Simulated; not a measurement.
# C₂H₅ClGe: one molecule under many settings

How do the results and run time of C₂H₅ClGe respond when the settings are drawn wide?

Program: an electronic-structure code, Gaussian basis. Level of theory: the settings change from run to run. These are calculated values, not measurements.

### 1 The geometry

The geometry comes from an earlier relaxation with PBE0-D4 in a triple-zeta def2 set; it is a stationary point, not always the lowest conformer.

9 atoms, charge 0, spin multiplicity 1.

Atoms are counted from 1 here; the program's logs count them from 0.

Bond lengths: C1–C2 1.326 Å, C1–H5 1.086 Å, C1–H6 1.086 Å, C2–Ge3 1.932 Å, C2–H7 1.088 Å, Ge3–Cl4 2.160 Å, Ge3–H8 1.536 Å, Ge3–H9 1.536 Å. Angles: C2–C1–H5 121.6°, C2–C1–H6 121.7°, H5–C1–H6 116.7°, C1–C2–Ge3 123.5°, C1–C2–H7 119.6°, Ge3–C2–H7 116.9°, C2–Ge3–Cl4 107.6°, C2–Ge3–H8 112.5°, C2–Ge3–H9 112.6°, Cl4–Ge3–H8 106.6°, Cl4–Ge3–H9 106.6°, H8–Ge3–H9 110.5°.

As a file:

```
C    -0.03915    1.28498   -0.89226
C     0.69103    0.41767   -0.20482
Ge   -0.05581   -1.09441    0.73684
Cl   -2.19419   -1.06107    0.43444
H     0.41411    2.12502   -1.41045
H    -1.11840    1.19137   -0.96549
H     1.77079    0.54420   -0.15421
H     0.44533   -2.43753    0.18547
H     0.17478   -1.01644    2.25338
```

### 2 revPBE0/cc-pVDZ

This run has multiplicity 3.

Input file in.yaml:

```yaml
crystal:
  periodic: [false, false, false]
  atoms:
    - {symbol: C, position_ang: [-0.039147, 1.284982, -0.892255]}
    - {symbol: C, position_ang: [0.691032, 0.417670, -0.204823]}
    - {symbol: Ge, position_ang: [-0.055814, -1.094411, 0.736842]}
    - {symbol: Cl, position_ang: [-2.194189, -1.061067, 0.434439]}
    - {symbol: H, position_ang: [0.414113, 2.125022, -1.410448]}
    - {symbol: H, position_ang: [-1.118401, 1.191370, -0.965495]}
    - {symbol: H, position_ang: [1.770795, 0.544198, -0.154211]}
    - {symbol: H, position_ang: [0.445335, -2.437527, 0.185473]}
    - {symbol: H, position_ang: [0.174777, -1.016437, 2.253377]}
basis:
  gaussian: {orbitals: cc-pVDZ}
magnetization: {spin_polarized: true, initial_magnetization: 2}
hamiltonian: {xc: {name: revPBE0}}
```

Launch:

```sh
dft run in.yaml --threads 4 --pin off --events-out ev --progress --plain --max-ram 10444MiB
```

The log of the run:

```text
Functional definition: revPBE0
  name "revPBE0"
  cite "Zhang & Yang, Phys. Rev. Lett. 80, 890 (1998) doi:10.1103/PhysRevLett.80.890"
  cite "Adamo & Barone, J. Chem. Phys. 110, 6158 (1999) doi:10.1063/1.478522"
  cite "Perdew, Burke & Ernzerhof, Phys. Rev. Lett. 77, 3865 (1996) doi:10.1103/PhysRevLett.77.3865"
  parameter a = 0.25
  parameter kappa = 1.245
  parameter beta = 0.06672455060314922
  exchange = (1 - a)*pbe_x(kappa = kappa, mu = beta*pi^2/3) + a*exact_x
  correlation = pbe_c(beta = beta)
1000 factors; integrals over basis functions are off by at most 1.3e-3 eV
mean field evaluation 1: about -71170.0718 eV, gradient 4.4e1 eV
mean field evaluation 2: about -71080.2476 eV, gradient 1.1e2 eV
mean field evaluation 4: about -71184.6346 eV, gradient 7.2e0 eV
mean field evaluation 8: about -71185.0696 eV, gradient 7.1e-1 eV
mean field evaluation 16: about -71185.0735 eV, gradient 5.0e-4 eV
mean field -71185.07345192 eV, -2616.0031983824 hartree, gradient 2.8e-5 eV, S^2 2.008723; 0 other end points of the search recorded, 0 dependent functions left out
reference -71185.07348524 eV, -2616.0031996067 hartree; 34, 32 occupied and 64, 66 virtual orbitals, 1000 factors
Total energy: -71185.07348524 eV, -2616.0031996067 hartree
```

It took 1.3 s on 4 threads of Intel Xeon Platinum 8488C, shared host; peak memory 0.32 GiB.

⟨S²⟩ 2.009.

### 3 B97/pcseg-2

Set apart from the defaults: atoms shaken by 0.03 Å.

Input file in.yaml:

```yaml
crystal:
  periodic: [false, false, false]
  atoms:
    - {symbol: C, position_ang: [-0.056457, 1.299205, -0.902131]}
    - {symbol: C, position_ang: [0.645409, 0.418900, -0.167770]}
    - {symbol: Ge, position_ang: [-0.076577, -1.029165, 0.733363]}
    - {symbol: Cl, position_ang: [-2.216013, -1.092831, 0.418224]}
    - {symbol: H, position_ang: [0.386788, 2.143773, -1.424774]}
    - {symbol: H, position_ang: [-1.077639, 1.194295, -0.960763]}
    - {symbol: H, position_ang: [1.755801, 0.508984, -0.174936]}
    - {symbol: H, position_ang: [0.466439, -2.457935, 0.206709]}
    - {symbol: H, position_ang: [0.186767, -1.004506, 2.247248]}
basis:
  gaussian: {orbitals: pcseg-2}
hamiltonian: {xc: {name: B97}}
output: {forces: true}
```

Launched as before.

The log of the run, shortened:

```text
Functional definition: B97
  name "B97"
  cite "Becke, J. Chem. Phys. 107, 8554 (1997) doi:10.1063/1.475007"
[...]
      + integral(e_c_pw_opposite_spin*poly(b97_u_opposite, cos0, cos1, cos2))
1233 factors; their error is unknown
[...]
mean field -71194.11448183 eV, -2616.3354501033 hartree, gradient 1.6e-5 eV, S^2 0.000000; 0 other end points of the search recorded, 0 dependent functions left out
[...]
reference -71194.11451407 eV, -2616.3354512879 hartree; 33, 33 occupied and 174, 174 virtual orbitals, 1233 factors
Total energy: -71194.11451407 eV, -2616.3354512879 hartree
Atom 0 at    -0.056457     1.299205    -0.902131 Å, force     2.228252    -0.205955     0.633940 eV/Å
Atom 1 at     0.645409     0.418900    -0.167770 Å, force     1.417161     1.849368    -1.580392 eV/Å
Atom 2 at    -0.076577    -1.029165     0.733363 Å, force    -0.022801    -2.541309     0.611163 eV/Å
Atom 3 at    -2.216013    -1.092831     0.418224 Å, force    -0.242752     0.050223     0.014533 eV/Å
Atom 4 at     0.386788     2.143773    -1.424774 Å, force     0.110177    -0.176182     0.023190 eV/Å
Atom 5 at    -1.077639     1.194295    -0.960763 Å, force    -2.344705    -0.040935    -0.213840 eV/Å
Atom 6 at     1.755801     0.508984    -0.174936 Å, force    -0.740910    -0.022416     0.210011 eV/Å
Atom 7 at     0.466439    -2.457935     0.206709 Å, force    -0.318132     0.989004     0.249731 eV/Å
Atom 8 at     0.186767    -1.004506     2.247248 Å, force    -0.086290     0.098202     0.051663 eV/Å
Dipole moment:     0.433434     0.231802    -0.068087 e Å
```

Run time: 3 s. Hardware: 4 threads of Intel Xeon Platinum 8488C, shared host; peak memory 0.61 GiB.

Largest force 2.815 eV/Å, dipole 2.38 D.

### 4 wB97M-V/cc-pVDZ

Input file in.yaml:

```yaml
crystal:
  periodic: [false, false, false]
  atoms:
    - {symbol: C, position_ang: [-0.039147, 1.284982, -0.892255]}
    - {symbol: C, position_ang: [0.691032, 0.417670, -0.204823]}
    - {symbol: Ge, position_ang: [-0.055814, -1.094411, 0.736842]}
    - {symbol: Cl, position_ang: [-2.194189, -1.061067, 0.434439]}
    - {symbol: H, position_ang: [0.414113, 2.125022, -1.410448]}
    - {symbol: H, position_ang: [-1.118401, 1.191370, -0.965495]}
    - {symbol: H, position_ang: [1.770795, 0.544198, -0.154211]}
    - {symbol: H, position_ang: [0.445335, -2.437527, 0.185473]}
    - {symbol: H, position_ang: [0.174777, -1.016437, 2.253377]}
basis:
  gaussian: {orbitals: cc-pVDZ}
hamiltonian: {xc: {name: wB97M-V}}
```

Same command.

The log of the run, shortened:

```text
Functional definition: wB97M-V
  name "wB97M-V"
  cite "Mardirossian & Head-Gordon, J. Chem. Phys. 144, 214110 (2016) doi:10.1063/1.4952647"
  cite "Becke, J. Chem. Phys. 107, 8554 (1997) doi:10.1063/1.475007"
  cite "Vydrov & Van Voorhis, J. Chem. Phys. 133, 244103 (2010) doi:10.1063/1.3521275"
  # Of w^i u^j: cxij and so on, Table III.
[...]
  gx(w, u) = 1 - cx + cx01*u + cx10*w
  gss(w, u) = css00 + css04*u^4 + css10*w + css20*w^2 + css43*w^4*u^3
  gos(w, u) = cos00 + cos10*w + (cos20 + cos21*u)*w^2 + (cos60 + cos61*u)*w^6
[...]
      + integral(e_c_pw_mod_opposite_spin*gos(b97_w_opposite, b97_u_opposite)) + vv10(b, c)
1000 factors; integrals over basis functions are off by at most 1.3e-3 eV
298 factors; integrals over basis functions are off by at most 5.3e-6 eV
[...]
mean field -71191.01867328 eV, -2616.2216812376 hartree, gradient 1.1e-5 eV, S^2 0.000000; 0 other end points of the search recorded, 0 dependent functions left out
reference -71191.01871393 eV, -2616.2216827314 hartree; 33, 33 occupied and 65, 65 virtual orbitals, 1000 factors
Total energy: -71191.01871393 eV, -2616.2216827314 hartree
```

It took 2 s on 4 threads of Intel Xeon Platinum 8488C, shared host; peak memory 0.34 GiB.

### 5 B3LYP5/pcseg-2

Options: unrestricted orbitals, density fitting with cc-pVTZ-jkfit.

Changes to in.yaml since step 4:

```diff
@@ -13,3 +13,5 @@
 basis:
-  gaussian: {orbitals: cc-pVDZ}
-hamiltonian: {xc: {name: wB97M-V}}
+  gaussian: {orbitals: pcseg-2, fitting: {mean_field: cc-pVTZ-jkfit}}
+magnetization: {spin_polarized: true, initial_magnetization: 0}
+hamiltonian: {xc: {name: B3LYP5}}
+output: {forces: true}
```

Launched as before.

The log of the run, shortened:

```text
Functional definition: B3LYP5
  name "B3LYP5"
  cite "Stephens, Devlin, Chabalowski & Frisch, J. Phys. Chem. 98, 11623 (1994) doi:10.1021/j100096a001"
  cite "Becke, Phys. Rev. A 38, 3098 (1988) doi:10.1103/PhysRevA.38.3098"
  cite "Lee, Yang & Parr, Phys. Rev. B 37, 785 (1988) doi:10.1103/PhysRevB.37.785"
  cite "Vosko, Wilk & Nusair, Can. J. Phys. 58, 1200 (1980) doi:10.1139/p80-159"
[...]
636 factors; integrals over basis functions are off by at most 9.4e-1 eV
[...]
mean field -71194.40041872 eV, -2616.3459580901 hartree, gradient 2.7e-5 eV, S^2 0.000000; 0 other end points of the search recorded, 0 dependent functions left out
[...]
reference -71194.40071367 eV, -2616.3459689295 hartree; 33, 33 occupied and 174, 174 virtual orbitals, 636 factors
Total energy: -71194.40071367 eV, -2616.3459689295 hartree
Atom 0 at    -0.039147     1.284982    -0.892255 Å, force    -0.071994     0.124495    -0.094758 eV/Å
Atom 1 at     0.691032     0.417670    -0.204823 Å, force     0.193691     0.124918    -0.060669 eV/Å
Atom 2 at    -0.055814    -1.094411     0.736842 Å, force     0.274174    -0.181455     0.160217 eV/Å
Atom 3 at    -2.194189    -1.061067     0.434439 Å, force    -0.396886    -0.030563    -0.030647 eV/Å
Atom 4 at     0.414113     2.125022    -1.410448 Å, force    -0.043999    -0.044234     0.024797 eV/Å
Atom 5 at    -1.118401     1.191370    -0.965495 Å, force     0.092680     0.039084    -0.015192 eV/Å
Atom 6 at     1.770795     0.544198    -0.154211 Å, force    -0.063033    -0.014338     0.002072 eV/Å
Atom 7 at     0.445335    -2.437527     0.185473 Å, force     0.007888    -0.010533     0.004741 eV/Å
Atom 8 at     0.174777    -1.016437     2.253377 Å, force     0.007479    -0.007375     0.009440 eV/Å
Dipole moment:     0.448050     0.138966    -0.036820 e Å
```

Run time: 2.2 s. Hardware: 4 threads of Intel Xeon Platinum 8488C, shared host; peak memory 0.49 GiB.

Largest force 0.399 eV/Å, dipole 2.26 D, ⟨S²⟩ 0.000.

### 6 wPBEh/aug-pcseg-2

This run has multiplicity 3.

Changes to in.yaml since step 5:

```diff
@@ -13,5 +13,4 @@
 basis:
-  gaussian: {orbitals: pcseg-2, fitting: {mean_field: cc-pVTZ-jkfit}}
-magnetization: {spin_polarized: true, initial_magnetization: 0}
-hamiltonian: {xc: {name: B3LYP5}}
-output: {forces: true}
+  gaussian: {orbitals: aug-pcseg-2}
+magnetization: {spin_polarized: true, initial_magnetization: 2}
+hamiltonian: {xc: {name: wPBEh}}
```

The command is unchanged.

The log of the run, shortened:

```text
Functional definition: wPBEh
  name "wPBEh"
  cite "Heyd, Scuseria & Ernzerhof, J. Chem. Phys. 118, 8207 (2003) doi:10.1063/1.1564060"
  cite "Krukau, Vydrov, Izmaylov & Scuseria, J. Chem. Phys. 125, 224106 (2006) doi:10.1063/1.2404663"
  cite "Heyd & Scuseria, J. Chem. Phys. 120, 7274 (2004) doi:10.1063/1.1668634"
  cite "Ernzerhof & Perdew, J. Chem. Phys. 109, 3313 (1998) doi:10.1063/1.476928"
  cite "Perdew, Burke & Ernzerhof, Phys. Rev. Lett. 77, 3865 (1996) doi:10.1103/PhysRevLett.77.3865"
  parent pbe
[...]
1535 factors; their error is unknown
167 factors; integrals over basis functions are off by at most 2.9e-6 eV
[...]
mean field -71181.60571599 eV, -2615.8757614375 hartree, gradient 1.2e-5 eV, S^2 2.008871; 0 other end points of the search recorded, 0 dependent functions left out
reference -71181.60580296 eV, -2615.8757646333 hartree; 34, 32 occupied and 282, 284 virtual orbitals, 1535 factors
Total energy: -71181.60580296 eV, -2615.8757646333 hartree
```

It took 7.5 s on 4 threads of Intel Xeon Platinum 8488C, shared host; peak memory 1.5 GiB.

⟨S²⟩ 2.009.

(Part 1 of 2 ends here.)
